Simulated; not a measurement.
**FGaH₄O₂Si: one molecule under many settings**

Aim: run FGaH₄O₂Si under a spread of inputs, and see what each costs and gives.

Computed with an electronic-structure code, Gaussian basis. Level: the settings change from run to run.

**1. The relaxed structure**

The structure was relaxed beforehand with PBE0-D4 in a triple-zeta def2 set.

SMILES `O[SiH](F)[O][GaH2]`, 9 atoms, charge 0, spin multiplicity 1.

Atoms are counted from 1 here; the program's logs count them from 0.

Bond lengths: O1–Si2 1.687 Å, O1–H6 0.959 Å, Si2–F3 1.590 Å, Si2–O4 1.589 Å, Si2–H7 1.469 Å, O4–Ga5 1.874 Å, Ga5–H8 1.560 Å, Ga5–H9 1.557 Å. Angles: Si2–O1–H6 122.0°, O1–Si2–F3 106.5°, O1–Si2–O4 98.2°, O1–Si2–H7 111.9°, F3–Si2–O4 116.4°, F3–Si2–H7 106.2°, O4–Si2–H7 117.0°, Si2–O4–Ga5 103.6°, O4–Ga5–H8 114.5°, O4–Ga5–H9 113.6°, H8–Ga5–H9 129.7°.

**2. wPBEh/6-31G***

This run has a grid of angular degree 23, a point charge of 1.00 e beside it.

in.yaml

```yaml
crystal:
  periodic: [false, false, false]
  atoms:
    - {symbol: O, position_ang: [-0.482482, 0.844347, 0.533339]}
    - {symbol: Si, position_ang: [0.959812, -0.007504, 0.731595]}
    - {symbol: F, position_ang: [0.794919, -0.875271, 2.053759]}
    - {symbol: O, position_ang: [0.943225, -0.803562, -0.643094]}
    - {symbol: Ga, position_ang: [-0.727328, -0.379114, -1.377354]}
    - {symbol: H, position_ang: [-1.065625, 1.036244, 1.270660]}
    - {symbol: H, position_ang: [2.098994, 0.889648, 0.968578]}
    - {symbol: H, position_ang: [-1.863968, -1.387164, -1.022716]}
    - {symbol: H, position_ang: [-0.657546, 0.682386, -2.514768]}
basis:
  gaussian: {orbitals: "6-31G*", final_grid: {core_spheres: 8, valence_spheres: 7, degree: 23}, point_charges: [{charge: 1.00, position_ang: [6.763, -0.762, 0.329]}]}
hamiltonian: {xc: {name: wPBEh}}
output: {forces: true}
```

On the command line:

```
$ dft run in.yaml --threads 4 --pin off --events-out ev --progress --plain --max-ram 10444MiB
```

The log of the run:

```text
Functional definition: wPBEh
  name "wPBEh"
  cite "Heyd, Scuseria & Ernzerhof, J. Chem. Phys. 118, 8207 (2003) doi:10.1063/1.1564060"
  cite "Krukau, Vydrov, Izmaylov & Scuseria, J. Chem. Phys. 125, 224106 (2006) doi:10.1063/1.2404663"
  cite "Heyd & Scuseria, J. Chem. Phys. 120, 7274 (2004) doi:10.1063/1.1668634"
  cite "Ernzerhof & Perdew, J. Chem. Phys. 109, 3313 (1998) doi:10.1063/1.476928"
  cite "Perdew, Burke & Ernzerhof, Phys. Rev. Lett. 77, 3865 (1996) doi:10.1103/PhysRevLett.77.3865"
  parent pbe
  parameter a = 0.25
  parameter omega = 0.11/bohr
  exchange = wpbe_x - a*pbe_x_sr(omega) + a*exact_x_sr(omega)
  correlation = pbe_c
979 factors; integrals over basis functions are off by at most 9.1e-4 eV
111 factors; integrals over basis functions are off by at most 3.2e-7 eV
mean field evaluation 1: about -67103.4586 eV, gradient 7.3e1 eV
mean field evaluation 2: about -67082.4927 eV, gradient 1.3e2 eV
mean field evaluation 4: about -67111.8997 eV, gradient 7.5e0 eV
mean field evaluation 8: about -67112.1371 eV, gradient 7.8e-1 eV
mean field evaluation 16: about -67112.1381 eV, gradient 8.0e-5 eV
mean field -67112.13808054 eV, -2466.3255842188 hartree, gradient 8.0e-5 eV, S^2 0.000000; 0 other end points of the search recorded, 0 dependent functions left out
the calculation of the forces begins
reference -67112.13813389 eV, -2466.3255861793 hartree; 37, 37 occupied and 70, 70 virtual orbitals, 979 factors
Total energy: -67112.13813389 eV, -2466.3255861793 hartree
Atom 0 at    -0.482482     0.844347     0.533339 Å, force     0.127045     0.109180    -0.289164 eV/Å
Atom 1 at     0.959812    -0.007504     0.731595 Å, force    -0.318646     0.285575     0.152703 eV/Å
Atom 2 at     0.794919    -0.875271     2.053759 Å, force     0.098720    -0.248255     0.366126 eV/Å
Atom 3 at     0.943225    -0.803562    -0.643094 Å, force     0.579198    -0.330200    -0.299770 eV/Å
Atom 4 at    -0.727328    -0.379114    -1.377354 Å, force    -0.493315     0.081839    -0.167963 eV/Å
Atom 5 at    -1.065625     1.036244     1.270660 Å, force    -0.268901     0.052424     0.244549 eV/Å
Atom 6 at     2.098994     0.889648     0.968578 Å, force     0.221590     0.069033     0.003000 eV/Å
Atom 7 at    -1.863968    -1.387164    -1.022716 Å, force     0.027253    -0.026878     0.022984 eV/Å
Atom 8 at    -0.657546     0.682386    -2.514768 Å, force     0.060378     0.020127    -0.017089 eV/Å
Dipole moment:    -0.480707     0.371970     0.202663 e Å
```

Wall time 1.4 s (4 threads of Intel Xeon Platinum 8488C, shared host); peak memory 0.25 GiB.

Largest force 0.731 eV/Å, dipole 3.08 D.

**3. wB97/ANO-RCC-VTZP**

Options: multiplicity 3, restricted open-shell orbitals, atoms shaken by 0.03 Å, high accuracy.

in.yaml

```yaml
crystal:
  periodic: [false, false, false]
  atoms:
    - {symbol: O, position_ang: [-0.502307, 0.843569, 0.570761]}
    - {symbol: Si, position_ang: [0.994570, -0.004275, 0.669640]}
    - {symbol: F, position_ang: [0.766656, -0.884565, 2.026179]}
    - {symbol: O, position_ang: [0.897761, -0.733743, -0.613979]}
    - {symbol: Ga, position_ang: [-0.705017, -0.395127, -1.389675]}
    - {symbol: H, position_ang: [-1.043530, 1.022865, 1.244913]}
    - {symbol: H, position_ang: [2.112112, 0.889058, 0.936355]}
    - {symbol: H, position_ang: [-1.879493, -1.371135, -1.047832]}
    - {symbol: H, position_ang: [-0.687522, 0.696962, -2.501739]}
basis:
  gaussian: {orbitals: ANO-RCC-VTZP}
magnetization: {spin_polarized: false, initial_magnetization: 2}
hamiltonian: {xc: {name: wB97}}
accuracy: high
output: {forces: true}
```

Launched as before.

The log of the run:

```text
Functional definition: wB97
  name "wB97"
  cite "Chai & Head-Gordon, J. Chem. Phys. 128, 084106 (2008) doi:10.1063/1.2834918"
  cite "Becke, J. Chem. Phys. 107, 8554 (1997) doi:10.1063/1.475007"
  parameter omega = 0.4/bohr
  parameter cx1 = 1.13116
  parameter cx2 = -2.74915
  parameter cx3 = 12.0900
  parameter cx4 = -5.71642
  parameter css1 = -2.55352
  parameter css2 = 11.8926
  parameter css3 = -26.9452
  parameter css4 = 17.0927
  parameter cos1 = 3.99051
  parameter cos2 = -17.0066
  parameter cos3 = 1.07292
  parameter cos4 = 8.88211
  # The coefficients of nought are those of the uniform gas.
  exchange = spin_sum(e_x_unif_sr(omega)*poly(b97_u_x, 1, cx1, cx2, cx3, cx4)) + exact_x_lr(omega)
  correlation = spin_sum(e_c_pw_same_spin*poly(b97_u_same, 1, css1, css2, css3, css4))
      + integral(e_c_pw_opposite_spin*poly(b97_u_opposite, 1, cos1, cos2, cos3, cos4))
4251 factors; integrals over basis functions are off by at most 4.6e-9 eV
928 factors; integrals over basis functions are off by at most 1.7e-9 eV
mean field evaluation 1: about -67664.7494 eV, gradient 8.1e1 eV
mean field evaluation 2: about -67664.7511 eV, gradient 8.1e1 eV
mean field evaluation 4: about -67675.5819 eV, gradient 2.3e1 eV
mean field evaluation 8: about -67677.0499 eV, gradient 9.4e-1 eV
mean field evaluation 16: about -67677.0753 eV, gradient 9.1e-2 eV
mean field evaluation 32: about -67677.0756 eV, gradient 4.6e-5 eV
mean field evaluation 64: about -67668.2383 eV, gradient 5.7e1 eV
mean field -67677.07558675 eV, -2487.0866546437 hartree, gradient 7.5e-8 eV, S^2 2.000000; 4 other end points of the search recorded, 0 dependent functions left out
the calculation of the forces begins
reference -67677.07558562 eV, -2487.0866546020 hartree; 38, 36 occupied and 185, 187 virtual orbitals, 4251 factors
Total energy: -67677.07558562 eV, -2487.0866546020 hartree
Relativity: scalar
Atom 0 at    -0.502307     0.843569     0.570761 Å, force     4.025202    -1.015482    -3.783464 eV/Å
Atom 1 at     0.994570    -0.004275     0.669640 Å, force    -1.048428     3.395923     7.041726 eV/Å
Atom 2 at     0.766656    -0.884565     2.026179 Å, force     0.409477     0.186739    -0.592347 eV/Å
Atom 3 at     0.897761    -0.733743    -0.613979 Å, force     0.477601    -3.192008    -5.142946 eV/Å
Atom 4 at    -0.705017    -0.395127    -1.389675 Å, force     0.703859    -1.419098    -1.675394 eV/Å
Atom 5 at    -1.043530     1.022865     1.244913 Å, force    -3.131613     1.083913     4.085403 eV/Å
Atom 6 at     2.112112     0.889058     0.936355 Å, force     0.220631     0.049956    -0.077379 eV/Å
Atom 7 at    -1.879493    -1.371135    -1.047832 Å, force    -0.882133     0.371182     0.137659 eV/Å
Atom 8 at    -0.687522     0.696962    -2.501739 Å, force    -0.774597     0.538875     0.006742 eV/Å
Dipole moment:    -0.275212     0.434492     0.146639 e Å
```

It took 3.7 min on 4 threads of Intel Xeon Platinum 8488C, shared host; peak memory 2.9 GiB.

Largest force 7.888 eV/Å, dipole 2.57 D.

**4. HSE06/def2-SVP**

This run has multiplicity 3, atoms shaken by 0.15 Å, a grid of angular degree 11, D4 dispersion, the search for lower states set to light.

in.yaml

```yaml
crystal:
  periodic: [false, false, false]
  atoms:
    - {symbol: O, position_ang: [-0.254582, 0.887920, 0.401464]}
    - {symbol: Si, position_ang: [0.598572, -0.174324, 0.566420]}
    - {symbol: F, position_ang: [0.970286, -0.870814, 2.107575]}
    - {symbol: O, position_ang: [0.987847, -1.093019, -0.385715]}
    - {symbol: Ga, position_ang: [-0.576136, -0.229607, -1.340186]}
    - {symbol: H, position_ang: [-1.034400, 1.074191, 1.081792]}
    - {symbol: H, position_ang: [2.130583, 0.748831, 1.106595]}
    - {symbol: H, position_ang: [-1.869075, -1.283694, -0.921605]}
    - {symbol: H, position_ang: [-0.697153, 0.713135, -2.566730]}
basis:
  gaussian: {orbitals: def2-SVP, final_grid: {core_spheres: 5, valence_spheres: 4, degree: 11}}
magnetization: {spin_polarized: true, initial_magnetization: 2}
hamiltonian: {xc: {name: HSE06}, dispersion: d4}
scf: {lower_state_search: light}
output: {forces: true}
```

Launched as before.

The log of the run:

```text
Functional definition: HSE06
  name "HSE06"
  cite "Heyd, Scuseria & Ernzerhof, J. Chem. Phys. 118, 8207 (2003) doi:10.1063/1.1564060"
  cite "Krukau, Vydrov, Izmaylov & Scuseria, J. Chem. Phys. 125, 224106 (2006) doi:10.1063/1.2404663"
  cite "Heyd & Scuseria, J. Chem. Phys. 120, 7274 (2004) doi:10.1063/1.1668634"
  cite "Ernzerhof & Perdew, J. Chem. Phys. 109, 3313 (1998) doi:10.1063/1.476928"
  cite "Perdew, Burke & Ernzerhof, Phys. Rev. Lett. 77, 3865 (1996) doi:10.1103/PhysRevLett.77.3865"
  parent pbe
  parameter a = 0.25
  parameter omega = 0.11/bohr
  # The whole range is PBE's own exchange, as in plane waves. The composition of these papers is wPBEh.
  exchange = pbe_x - a*pbe_x_sr(omega) + a*exact_x_sr(omega)
  correlation = pbe_c
1074 factors; integrals over basis functions are off by at most 1.1e-3 eV
93 factors; integrals over basis functions are off by at most 3.4e-7 eV
mean field evaluation 1: about -67081.1228 eV, gradient 5.5e1 eV
mean field evaluation 2: about -67034.4382 eV, gradient 1.1e2 eV
mean field evaluation 4: about -67091.7329 eV, gradient 9.4e0 eV
mean field evaluation 8: about -67092.1406 eV, gradient 1.0e0 eV
mean field evaluation 16: about -67092.1499 eV, gradient 4.8e-3 eV
mean field evaluation 32: about -67092.1373 eV, gradient 1.3e0 eV
mean field -67092.14991743 eV, -2465.5910327731 hartree, gradient 4.0e-5 eV, S^2 2.004984; 3 other end points of the search recorded, 0 dependent functions left out
the calculation of the forces begins
reference -67092.14996070 eV, -2465.5910343632 hartree; 38, 36 occupied and 74, 76 virtual orbitals, 1074 factors
Total energy: -67092.33170056 eV, -2465.5977131799 hartree
Atom 0 at    -0.254582     0.887920     0.401464 Å, force   -11.340261    15.346270    -1.335761 eV/Å
Atom 1 at     0.598572    -0.174324     0.566420 Å, force     9.437079    -6.577539    18.011358 eV/Å
Atom 2 at     0.970286    -0.870814     2.107575 Å, force    -0.632487     1.773896    -1.868153 eV/Å
Atom 3 at     0.987847    -1.093019    -0.385715 Å, force     4.500597    -9.960876   -11.816448 eV/Å
Atom 4 at    -0.576136    -0.229607    -1.340186 Å, force    -3.338448    -1.661325    -3.222492 eV/Å
Atom 5 at    -1.034400     1.074191     1.081792 Å, force    -0.593747     0.455966     0.868034 eV/Å
Atom 6 at     2.130583     0.748831     1.106595 Å, force     0.431519     0.006466     0.118920 eV/Å
Atom 7 at    -1.869075    -1.283694    -0.921605 Å, force     1.138433     0.781099    -0.503132 eV/Å
Atom 8 at    -0.697153     0.713135    -2.566730 Å, force     0.397316    -0.163958    -0.252326 eV/Å
Dipole moment:     0.158341     0.482689    -0.013586 e Å
```

It took 2.5 s on 4 threads of Intel Xeon Platinum 8488C, shared host; peak memory 0.38 GiB.

Largest force 21.371 eV/Å, dipole 2.44 D, ⟨S²⟩ 2.005.

**5. wB97X/STO-3G**

Set apart from the defaults: multiplicity 3, restricted open-shell orbitals, atoms shaken by 0.03 Å.

in.yaml

```yaml
crystal:
  periodic: [false, false, false]
  atoms:
    - {symbol: O, position_ang: [-0.491942, 0.858865, 0.561193]}
    - {symbol: Si, position_ang: [0.952410, -0.010026, 0.721178]}
    - {symbol: F, position_ang: [0.767097, -0.833036, 2.040641]}
    - {symbol: O, position_ang: [0.969640, -0.788473, -0.583715]}
    - {symbol: Ga, position_ang: [-0.705033, -0.359867, -1.365675]}
    - {symbol: H, position_ang: [-1.072583, 0.985815, 1.299270]}
    - {symbol: H, position_ang: [2.126611, 0.926954, 1.013282]}
    - {symbol: H, position_ang: [-1.849109, -1.375709, -1.005095]}
    - {symbol: H, position_ang: [-0.680208, 0.619573, -2.506998]}
basis:
  gaussian: {orbitals: STO-3G}
magnetization: {spin_polarized: false, initial_magnetization: 2}
hamiltonian: {xc: {name: wB97X}}
```

Same command.

The log of the run:

```text
Functional definition: wB97X
  name "wB97X"
  cite "Chai & Head-Gordon, J. Chem. Phys. 128, 084106 (2008) doi:10.1063/1.2834918"
  cite "Becke, J. Chem. Phys. 107, 8554 (1997) doi:10.1063/1.475007"
  parameter omega = 0.3/bohr
  parameter cx = 0.157706
  parameter cx1 = 0.726479
  parameter cx2 = 1.04760
  parameter cx3 = -5.70635
  parameter cx4 = 13.2794
  parameter css1 = -4.33879
  parameter css2 = 18.2308
  parameter css3 = -31.7430
  parameter css4 = 17.2901
  parameter cos1 = 2.37031
  parameter cos2 = -11.3995
  parameter cos3 = 6.58405
  parameter cos4 = -3.78132
  # The coefficients of nought are those of the uniform gas.
  exchange = spin_sum(e_x_unif_sr(omega)*poly(b97_u_x, 1 - cx, cx1, cx2, cx3, cx4)) + cx*exact_x_sr(omega)
      + exact_x_lr(omega)
  correlation = spin_sum(e_c_pw_same_spin*poly(b97_u_same, 1, css1, css2, css3, css4))
      + integral(e_c_pw_opposite_spin*poly(b97_u_opposite, 1, cos1, cos2, cos3, cos4))
556 factors; integrals over basis functions are off by at most 4.9e-5 eV
185 factors; integrals over basis functions are off by at most 9.4e-7 eV
mean field evaluation 1: about -66001.1442 eV, gradient 3.5e2 eV
mean field evaluation 2: about -66001.1677 eV, gradient 3.5e2 eV
mean field evaluation 4: about -65526.9343 eV, gradient 2.9e2 eV
mean field evaluation 8: about -66325.2072 eV, gradient 2.5e1 eV
mean field evaluation 16: about -66327.0575 eV, gradient 8.3e0 eV
mean field evaluation 32: about -66327.8809 eV, gradient 3.7e-5 eV
mean field evaluation 64: about -66104.8936 eV, gradient 1.9e2 eV
mean field evaluation 96: about -66087.6752 eV, gradient 2.4e2 eV
mean field evaluation 128: about -66067.5491 eV, gradient 2.2e2 eV
mean field evaluation 160: about -66002.8981 eV, gradient 1.3e2 eV
mean field evaluation 192: about -66327.7375 eV, gradient 2.6e0 eV
mean field evaluation 224: about -66327.8669 eV, gradient 1.2e-1 eV
mean field evaluation 256: about -66235.1936 eV, gradient 1.4e2 eV
mean field evaluation 288: about -66273.3736 eV, gradient 4.5e1 eV
mean field -66327.88086327 eV, -2437.5046630727 hartree, gradient 8.4e-6 eV, S^2 2.000000; 9 other end points of the search recorded, 0 dependent functions left out
reference -66327.88084455 eV, -2437.5046623847 hartree; 38, 36 occupied and 8, 10 virtual orbitals, 556 factors
Total energy: -66327.88084455 eV, -2437.5046623847 hartree
```

Run time: 11 s. Hardware: 4 threads of Intel Xeon Platinum 8488C, shared host; peak memory 0.32 GiB.

**6. wB97M-V/cc-pVDZ**

Set apart from the defaults: the search for lower states set to full.

in.yaml

```yaml
crystal:
  periodic: [false, false, false]
  atoms:
    - {symbol: O, position_ang: [-0.482482, 0.844347, 0.533339]}
    - {symbol: Si, position_ang: [0.959812, -0.007504, 0.731595]}
    - {symbol: F, position_ang: [0.794919, -0.875271, 2.053759]}
    - {symbol: O, position_ang: [0.943225, -0.803562, -0.643094]}
    - {symbol: Ga, position_ang: [-0.727328, -0.379114, -1.377354]}
    - {symbol: H, position_ang: [-1.065625, 1.036244, 1.270660]}
    - {symbol: H, position_ang: [2.098994, 0.889648, 0.968578]}
    - {symbol: H, position_ang: [-1.863968, -1.387164, -1.022716]}
    - {symbol: H, position_ang: [-0.657546, 0.682386, -2.514768]}
basis:
  gaussian: {orbitals: cc-pVDZ}
hamiltonian: {xc: {name: wB97M-V}}
scf: {lower_state_search: full}
output: {forces: true}
```

The command is unchanged.

The log of the run:

```text
Functional definition: wB97M-V
  name "wB97M-V"
  cite "Mardirossian & Head-Gordon, J. Chem. Phys. 144, 214110 (2016) doi:10.1063/1.4952647"
  cite "Becke, J. Chem. Phys. 107, 8554 (1997) doi:10.1063/1.475007"
  cite "Vydrov & Van Voorhis, J. Chem. Phys. 133, 244103 (2010) doi:10.1063/1.3521275"
  # Of w^i u^j: cxij and so on, Table III.
  parameter omega = 0.3/bohr
  parameter cx = 0.15
  parameter cx01 = 1.007
  parameter cx10 = 0.259
  parameter css00 = 0.443
  parameter css04 = -1.437
  parameter css10 = -4.535
  parameter css20 = -3.390
  parameter css43 = 4.278
  parameter cos00 = 1.000
  parameter cos10 = 1.358
  parameter cos20 = 2.924
  parameter cos21 = -8.812
  parameter cos60 = -1.390
  parameter cos61 = 9.142
  parameter b = 6.0
  parameter c = 0.01
  gx(w, u) = 1 - cx + cx01*u + cx10*w
  gss(w, u) = css00 + css04*u^4 + css10*w + css20*w^2 + css43*w^4*u^3
  gos(w, u) = cos00 + cos10*w + (cos20 + cos21*u)*w^2 + (cos60 + cos61*u)*w^6
  exchange = spin_sum(e_x_unif_sr(omega)*gx(b97_w, b97_u_x)) + cx*exact_x_sr(omega) + exact_x_lr(omega)
  correlation = spin_sum(e_c_pw_mod_same_spin*gss(b97_w, b97_u_same))
      + integral(e_c_pw_mod_opposite_spin*gos(b97_w_opposite, b97_u_opposite)) + vv10(b, c)
1061 factors; integrals over basis functions are off by at most 1.1e-3 eV
296 factors; integrals over basis functions are off by at most 4.3e-6 eV
mean field evaluation 1: about -67123.0536 eV, gradient 6.3e1 eV
mean field evaluation 2: about -67123.1190 eV, gradient 6.3e1 eV
mean field evaluation 4: about -67130.1220 eV, gradient 6.0e0 eV
mean field evaluation 8: about -67130.1971 eV, gradient 3.0e-1 eV
mean field evaluation 16: about -67130.1974 eV, gradient 8.3e-5 eV
mean field -67130.19737133 eV, -2466.9892509145 hartree, gradient 8.3e-5 eV, S^2 0.000000; 0 other end points of the search recorded, 0 dependent functions left out
the calculation of the forces begins
reference -67130.19742378 eV, -2466.9892528418 hartree; 37, 37 occupied and 70, 70 virtual orbitals, 1061 factors
Total energy: -67130.19742378 eV, -2466.9892528418 hartree
Atom 0 at    -0.482482     0.844347     0.533339 Å, force    -0.817215     0.446369    -0.469708 eV/Å
Atom 1 at     0.959812    -0.007504     0.731595 Å, force     1.351010     1.165935    -0.009575 eV/Å
Atom 2 at     0.794919    -0.875271     2.053759 Å, force    -0.235738    -1.035198     1.576788 eV/Å
Atom 3 at     0.943225    -0.803562    -0.643094 Å, force     0.185040    -0.805904    -1.204232 eV/Å
Atom 4 at    -0.727328    -0.379114    -1.377354 Å, force    -0.391447     0.074500    -0.224632 eV/Å
Atom 5 at    -1.065625     1.036244     1.270660 Å, force    -0.219405     0.083322     0.278735 eV/Å
Atom 6 at     2.098994     0.889648     0.968578 Å, force     0.090273     0.078192     0.028630 eV/Å
Atom 7 at    -1.863968    -1.387164    -1.022716 Å, force     0.039933     0.037110    -0.013977 eV/Å
Atom 8 at    -0.657546     0.682386    -2.514768 Å, force    -0.002451    -0.044327     0.037971 eV/Å
Dipole moment:    -0.311857     0.366116     0.202468 e Å
```

Wall time 4.3 s (4 threads of Intel Xeon Platinum 8488C, shared host); peak memory 0.39 GiB.

Largest force 1.901 eV/Å, dipole 2.51 D.

**7. B2PLYP/def2-SVPD**

This run has coordinates scaled by 1.05, high accuracy.

in.yaml

```yaml
crystal:
  periodic: [false, false, false]
  atoms:
    - {symbol: O, position_ang: [-0.506607, 0.886565, 0.560006]}
    - {symbol: Si, position_ang: [1.007803, -0.007879, 0.768175]}
    - {symbol: F, position_ang: [0.834665, -0.919035, 2.156447]}
    - {symbol: O, position_ang: [0.990386, -0.843740, -0.675248]}
    - {symbol: Ga, position_ang: [-0.763695, -0.398069, -1.446222]}
    - {symbol: H, position_ang: [-1.118906, 1.088056, 1.334193]}
    - {symbol: H, position_ang: [2.203943, 0.934130, 1.017007]}
    - {symbol: H, position_ang: [-1.957166, -1.456522, -1.073852]}
    - {symbol: H, position_ang: [-0.690423, 0.716505, -2.640506]}
basis:
  gaussian: {orbitals: def2-SVPD}
hamiltonian: {xc: {name: B2PLYP}}
accuracy: high
```

The command is unchanged.

The log of the run:

```text
Functional definition: B2PLYP
  name "B2PLYP"
  cite "Grimme, J. Chem. Phys. 124, 034108 (2006) doi:10.1063/1.2148954"
  cite "Becke, Phys. Rev. A 38, 3098 (1988) doi:10.1103/PhysRevA.38.3098"
  cite "Lee, Yang & Parr, Phys. Rev. B 37, 785 (1988) doi:10.1103/PhysRevB.37.785"
  parameter a = 0.53
  parameter c = 0.27
  exchange = (1 - a)*b88_x + a*exact_x
  correlation = (1 - c)*lyp_c + c*(mp2_os + mp2_ss)
3212 factors; integrals over basis functions are off by at most 4.1e-9 eV
mean field evaluation 1: about -67087.2934 eV, gradient 6.8e1 eV
mean field evaluation 2: about -67087.4676 eV, gradient 6.8e1 eV
mean field evaluation 4: about -67095.1998 eV, gradient 9.0e0 eV
mean field evaluation 8: about -67095.3761 eV, gradient 5.9e-1 eV
mean field evaluation 16: about -67095.3768 eV, gradient 2.4e-4 eV
mean field -67095.37680150 eV, -2465.7096185755 hartree, gradient 6.1e-8 eV, S^2 0.000000; 0 other end points of the search recorded, 0 dependent functions left out
17 core orbitals not correlated: weight in the atoms' cores, before any rotation towards them, 1.000 or more for the frozen orbitals, at most 0.000 for the correlated occupied ones
reference -67095.37683149 eV, -2465.7096196775 hartree; 20, 20 occupied and 126, 126 virtual orbitals, 3212 factors
second order -30.73392334 eV of doubles, -0.00000000 eV of singles
Total energy: -67103.67499079 eV, -2466.0145714071 hartree
```

Run time: 7.5 s. Hardware: 4 threads of Intel Xeon Platinum 8488C, shared host; peak memory 0.93 GiB.

(Continued in part 2 of 2.)
